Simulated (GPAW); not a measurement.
## NdO2 in GPAW: convergence with k mesh

NdO2:

```
Nd O
1.0
     0.00000    2.83842    2.83842
     2.83842    0.00000    2.83842
     2.83842    2.83842    0.00000
Nd O
1 2
Direct
  0.00000 0.00000 0.00000
  0.75000 0.75000 0.75000
  0.25000 0.25000 0.25000
```

The cell comes from a database or a generator and needn't be the stable form of this composition.

```yaml
Program: GPAW 26.7.0
Task: convergence study
Functional: LDA
Potentials_or_basis: the program's PAW data sets (release 1.2.1) made for this functional
Cutoff: 800 eV
Basis: pw
k_mesh: 2 × 2 × 2
Occupations: fermi-dirac, width 0.05 eV
Spin: collinear spin, ferromagnetic start
Starting_moments: "[3.0, 0.0, 0.0] μB"
```

These are the settings of the first run; the series varies k mesh, with any setting tied to it.

Hardware: 1 thread of Intel(R) Xeon(R) Platinum 8488C (Sapphire Rapids) (shared host).

The values tried are 2 × 2 × 2, 3 × 3 × 3, 4 × 4 × 4, 5 × 5 × 5, 6 × 6 × 6, 7 × 7 × 7, 9 × 9 × 9, 11 × 11 × 11, loosest first. From which on does the largest site moment stay within 0.02 μB of the tightest run that finished?

From 3 × 3 × 3 on.

```
      k mesh  energy less the tightest run, at zero smearing (meV/atom)  pressure (GPa)  largest site moment (μB)  SCF cycles  CPU time (s)  peak memory (GiB)
   2 × 2 × 2                                                      10.03          -23.79                      2.51          19            19               0.21
   3 × 3 × 3                                                       8.04          -23.93                      2.55          20            24               0.21
   4 × 4 × 4                                                      -1.77          -24.17                      2.55          19            39               0.22
   5 × 5 × 5                                                       0.12          -24.15                      2.55          20            48               0.22
   6 × 6 × 6                                                       0.18          -24.14                      2.55          20            69               0.24
   7 × 7 × 7                                                      -0.07          -24.15                      2.55          19            84               0.25
   9 × 9 × 9                                                      -0.01          -24.15                      2.55          19           200               0.28
11 × 11 × 11                                                       0.00          -24.15                      2.55          19           240               0.34
```

Against the tightest run, the energy stays within 1 meV/atom from 5 × 5 × 5 on; the pressure stays within 0.1 GPa from 4 × 4 × 4 on. Meshes of other sizes hit other points, so gaps and Fermi surfaces needn't settle smoothly. The tightest run that finished is the yardstick and may itself not be fully converged.

Caveat, for the tightest run too: one-centre terms of the f shell are cut off; the magnetic or orbital state may not be the lowest; so large a pressure means that the cell lies far from this level's equilibrium, or that cutoff or potentials fall short; spin-orbit coupling is left out, which moves the levels of the heavy elements; without U or exact exchange the f levels are misplaced, which can shift volumes. The state reached can hang on the start; a lower one may exist.
